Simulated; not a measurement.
# C2H3Al2Cl: single points with varied inputs, part 2 of 2

Gaussian basis; the settings change from run to run.

### Step 7. RPA/def2-TZVPP

Set apart from the defaults: finite nuclei, a point charge of 1.00 e beside it, the search for lower states set to full.

The input, in.yaml:

```yaml
crystal:
  periodic: [false, false, false]
  atoms:
    - {symbol: C, position_ang: [0.270508, 1.559865, 2.333356]}
    - {symbol: C, position_ang: [0.230706, 1.215545, 1.172725]}
    - {symbol: Al, position_ang: [0.141854, 0.554874, -0.610931]}
    - {symbol: Al, position_ang: [-0.343150, -1.903045, -1.261264]}
    - {symbol: Cl, position_ang: [0.475403, 1.995515, -2.111630]}
    - {symbol: H, position_ang: [0.307681, 1.872063, 3.352907]}
    - {symbol: H, position_ang: [-0.407987, -2.342771, -2.786982]}
    - {symbol: H, position_ang: [-0.582816, -3.009146, -0.144080]}
basis:
  gaussian: {orbitals: def2-TZVPP, nuclear_model: gaussian, point_charges: [{charge: 1.00, position_ang: [3.315, -0.335, -0.795]}]}
hamiltonian: {xc: {name: HF}}
correlation: {method: rpa}
scf: {lower_state_search: full}
```

Launch:

```
$ dft run in.yaml --threads 2 --pin off --events-out ev --progress --plain --max-ram 4352MiB
```

Standard output:

```text
Functional definition: HF
  name "HF"
  cite "Fock, Z. Phys. 61, 126 (1930) doi:10.1007/BF01340294"
  parent pbe
  exchange = exact_x
  correlation = 0
1379 factors; integrals over basis functions are off by at most 1.3e-3 eV
mean field evaluation 1: about -27776.1139 eV, gradient 3.2e1 eV
mean field evaluation 2: about -27776.3814 eV, gradient 3.1e1 eV
mean field evaluation 4: about -27779.5607 eV, gradient 3.6e0 eV
mean field evaluation 8: about -27779.6231 eV, gradient 2.9e-1 eV
mean field evaluation 16: about -27779.6242 eV, gradient 3.5e-6 eV
mean field -27779.62423209 eV, -1020.8823608236 hartree, gradient 3.5e-6 eV, S^2 0.000000; 0 other end points of the search recorded, 0 dependent functions left out; unrestricted orbitals would lower it
17 core orbitals not correlated: weight in the atoms' cores, before any rotation towards them, 1.000 or more for the frozen orbitals, at most 0.000 for the correlated occupied ones
reference -27779.62423209 eV, -1020.8823608236 hartree; 12, 12 occupied and 201, 201 virtual orbitals, 1379 factors
Total energy: -27800.19603103 eV, -1021.6383604907 hartree
```

Run time: 6 s. Hardware: 2 threads of Intel Xeon Platinum 8488C, shared host; peak memory 0.52 GiB.

### Step 8. CCSD/def2-SVP

Set apart from the defaults: a grid of angular degree 23, 1 DIIS vectors.

in.yaml, as its differences from that of step 7:

```diff
@@ -12,5 +12,4 @@
 basis:
-  gaussian: {orbitals: def2-TZVPP, nuclear_model: gaussian, point_charges: [{charge: 1.00, position_ang: [3.315, -0.335, -0.795]}]}
+  gaussian: {orbitals: def2-SVP, final_grid: {core_spheres: 8, valence_spheres: 7, degree: 23}}
 hamiltonian: {xc: {name: HF}}
-correlation: {method: rpa}
-scf: {lower_state_search: full}
+correlation: {method: ccsd, diis_vectors: 1}
```

Same command.

Standard output, shortened:

```text
Functional definition: HF
  name "HF"
  cite "Fock, Z. Phys. 61, 126 (1930) doi:10.1007/BF01340294"
  parent pbe
[...]
921 factors; integrals over basis functions are off by at most 1.3e-3 eV
[...]
mean field -27768.44443453 eV, -1020.4715108412 hartree, gradient 1.5e-6 eV, S^2 0.000000; 0 other end points of the search recorded, 0 dependent functions left out
17 core orbitals not correlated: weight in the atoms' cores, before any rotation towards them, 1.000 or more for the frozen orbitals, at most 0.000 for the correlated occupied ones
reference -27768.44443453 eV, -1020.4715108412 hartree; 12, 12 occupied and 68, 68 virtual orbitals, 921 factors
second order -13.34543170 eV of doubles, -0.00000000 eV of singles
cycle   1  -14.05113578 eV  change   -7.1e-1 eV  update   1.0e-1
[...]
cycle  16  -14.63004818 eV  change   -8.5e-6 eV  update   6.3e-6
Total energy: -27783.07448271 eV, -1021.0091551952 hartree
```

Wall time 2.9 s (2 threads of Intel Xeon Platinum 8488C, shared host).

T1 0.013.

### Step 9. B2PLYP/6-31G*

Options: atoms shaken by 0.15 Å, relativity set to none.

The input, in.yaml:

```yaml
crystal:
  periodic: [false, false, false]
  atoms:
    - {symbol: C, position_ang: [0.162822, 1.433975, 2.167324]}
    - {symbol: C, position_ang: [0.257474, 1.285804, 0.913743]}
    - {symbol: Al, position_ang: [0.001304, 0.863945, -0.338521]}
    - {symbol: Al, position_ang: [-0.328550, -1.765208, -1.488125]}
    - {symbol: Cl, position_ang: [0.579560, 1.816995, -2.278463]}
    - {symbol: H, position_ang: [0.419986, 1.813171, 3.177767]}
    - {symbol: H, position_ang: [-0.576223, -2.372997, -2.835860]}
    - {symbol: H, position_ang: [-0.459795, -3.031440, 0.083530]}
basis:
  gaussian: {orbitals: "6-31G*"}
hamiltonian: {xc: {name: B2PLYP}, pseudopotentials: {relativity: none}}
output: {forces: true}
```

The command is unchanged.

Standard output, shortened:

```text
Functional definition: B2PLYP
  name "B2PLYP"
  cite "Grimme, J. Chem. Phys. 124, 034108 (2006) doi:10.1063/1.2148954"
  cite "Becke, Phys. Rev. A 38, 3098 (1988) doi:10.1103/PhysRevA.38.3098"
  cite "Lee, Yang & Parr, Phys. Rev. B 37, 785 (1988) doi:10.1103/PhysRevB.37.785"
[...]
878 factors; integrals over basis functions are off by at most 7.9e-4 eV
[...]
mean field -27811.71961169 eV, -1022.0618442688 hartree, gradient 3.7e-6 eV, S^2 0.000000; 0 other end points of the search recorded, 0 dependent functions left out
17 core orbitals not correlated: weight in the atoms' cores, before any rotation towards them, 0.999 or more for the frozen orbitals, at most 0.000 for the correlated occupied ones
reference -27811.71980624 eV, -1022.0618514184 hartree; 12, 12 occupied and 64, 64 virtual orbitals, 878 factors
second order -16.96554749 eV of doubles, -0.00000000 eV of singles
[...]
Total energy: -27816.30050406 eV, -1022.2301889584 hartree
Atom 0 at     0.162822     1.433975     2.167324 Å, force     1.534582     0.747107    -1.662233 eV/Å
Atom 1 at     0.257474     1.285804     0.913743 Å, force     5.937690    11.752636    36.618764 eV/Å
Atom 2 at     0.001304     0.863945    -0.338521 Å, force    -6.317250   -12.757677   -36.004238 eV/Å
Atom 3 at    -0.328550    -1.765208    -1.488125 Å, force    -0.252146     0.124543     4.314869 eV/Å
Atom 4 at     0.579560     1.816995    -2.278463 Å, force    -0.230877     0.078391     0.985715 eV/Å
Atom 5 at     0.419986     1.813171     3.177767 Å, force    -0.796590    -0.745661    -0.900382 eV/Å
Atom 6 at    -0.576223    -2.372997    -2.835860 Å, force    -0.108826    -0.473883    -1.376454 eV/Å
Atom 7 at    -0.459795    -3.031440     0.083530 Å, force     0.233417     1.274542    -1.976042 eV/Å
Dipole moment:    -0.063744     0.364256     0.939455 e Å
```

Wall time 4.5 s (2 threads of Intel Xeon Platinum 8488C, shared host).

Largest force 38.914 eV/Å, dipole 4.85 D.

### Step 10. PBEsol/cc-pVTZ-DK

This run has multiplicity 3, D3(BJ) with three-body dispersion, high accuracy, the search for lower states set to light.

The input, in.yaml:

```yaml
crystal:
  periodic: [false, false, false]
  atoms:
    - {symbol: C, position_ang: [0.270508, 1.559865, 2.333356]}
    - {symbol: C, position_ang: [0.230706, 1.215545, 1.172725]}
    - {symbol: Al, position_ang: [0.141854, 0.554874, -0.610931]}
    - {symbol: Al, position_ang: [-0.343150, -1.903045, -1.261264]}
    - {symbol: Cl, position_ang: [0.475403, 1.995515, -2.111630]}
    - {symbol: H, position_ang: [0.307681, 1.872063, 3.352907]}
    - {symbol: H, position_ang: [-0.407987, -2.342771, -2.786982]}
    - {symbol: H, position_ang: [-0.582816, -3.009146, -0.144080]}
basis:
  gaussian: {orbitals: cc-pVTZ-DK}
magnetization: {spin_polarized: true, initial_magnetization: 2}
hamiltonian: {xc: {name: PBEsol}, dispersion: d3bjatm}
accuracy: high
scf: {lower_state_search: light}
output: {forces: true}
```

The command is unchanged.

Standard output, shortened:

```text
Functional definition: PBEsol
  name "PBEsol"
  cite "Perdew et al., Phys. Rev. Lett. 100, 136406 (2008) doi:10.1103/PhysRevLett.100.136406"
  cite "Perdew, Burke & Ernzerhof, Phys. Rev. Lett. 77, 3865 (1996) doi:10.1103/PhysRevLett.77.3865"
  parent pbesol
[...]
3336 factors; integrals over basis functions are off by at most 1.3e-8 eV
[...]
mean field -27831.77047454 eV, -1022.7986998878 hartree, gradient 3.1e-8 eV, S^2 2.003020; 3 other end points of the search recorded, 0 dependent functions left out
[...]
reference -27831.77047917 eV, -1022.7987000578 hartree; 30, 28 occupied and 174, 176 virtual orbitals, 3336 factors
Total energy: -27831.86040571 eV, -1022.8020047973 hartree
Relativity: scalar
Atom 0 at     0.270508     1.559865     2.333356 Å, force     0.012558     0.138358     0.616256 eV/Å
Atom 1 at     0.230706     1.215545     1.172725 Å, force    -0.124636    -0.750691    -1.052827 eV/Å
Atom 2 at     0.141854     0.554874    -0.610931 Å, force     0.110463     0.575045     0.310632 eV/Å
Atom 3 at    -0.343150    -1.903045    -1.261264 Å, force    -0.102951    -0.522212    -0.135717 eV/Å
Atom 4 at     0.475403     1.995515    -2.111630 Å, force    -0.041048    -0.217197    -0.209662 eV/Å
Atom 5 at     0.307681     1.872063     3.352907 Å, force     0.022884     0.152618     0.305780 eV/Å
Atom 6 at    -0.407987    -2.342771    -2.786982 Å, force     0.086208     0.396875    -0.280214 eV/Å
Atom 7 at    -0.582816    -3.009146    -0.144080 Å, force     0.036520     0.227205     0.445752 eV/Å
Dipole moment:    -0.025035    -0.084341     0.292401 e Å
```

Wall time 20 s (2 threads of Intel Xeon Platinum 8488C, shared host); peak memory 1.1 GiB.

Largest force 1.299 eV/Å, dipole 1.47 D, ⟨S²⟩ 2.003.

### Step 11. The runs in one table

```
               level  charge  multiplicity               geometry  functions  energy (eV)   time
wB97M-V/x2c-TZVPPall       0             1                relaxed        230   -27901.137   11 s
            HF/6-31G       1             2                 shaken         63   -27764.952  5.5 s
     B3LYP/6-31++G**       0             1                relaxed        125   -27839.665  2.7 s
      wB97X-V/STO-3G       0             1                relaxed         40   -27514.042  2.5 s
    LC-wPBE/def2-SVP       1             2                relaxed         97   -27809.791  3.3 s
      RPA/def2-TZVPP       0             1  relaxed, point charge        230   -27800.196    6 s
       CCSD/def2-SVP       0             1                relaxed         97   -27783.074  2.9 s
       B2PLYP/6-31G*       0             1                 shaken         93   -27816.301  4.5 s
   PBEsol/cc-pVTZ-DK       0             3                relaxed        204   -27831.860   20 s
```

### Step 12. What came out

The summary covers parts 1 to 2.

| quantity | value |
| --- | --- |
| runs | 9 |
| quickest | wB97X-V/STO-3G, 2.5 s |
| slowest | PBEsol/cc-pVTZ-DK, 20 s |
| spread of total energies, same state and geometry | 387.1 eV |
| dipole, same state and geometry | 1.73 to 3.42 D |

In words: PBEsol/cc-pVTZ-DK took 8 times as long as wB97X-V/STO-3G. The jobs differ in tasks and options as well as level. The totals spread over 387 eV; they can't be compared across methods or bases. Some of these runs are scalar-relativistic and others not, which shifts the totals of all-electron atoms past neon by eV; core potentials, where a basis has them, take the core out of the total altogether. At the PBE0-D4/def2-TZVP geometry and in the same state, runs without warnings or point charges leave forces up to 2.52 eV/Å (wB97X-V/STO-3G), against 38.9 eV/Å where the atoms were moved. At that geometry and state the dipole changes by 98 % between the lowest and highest value.
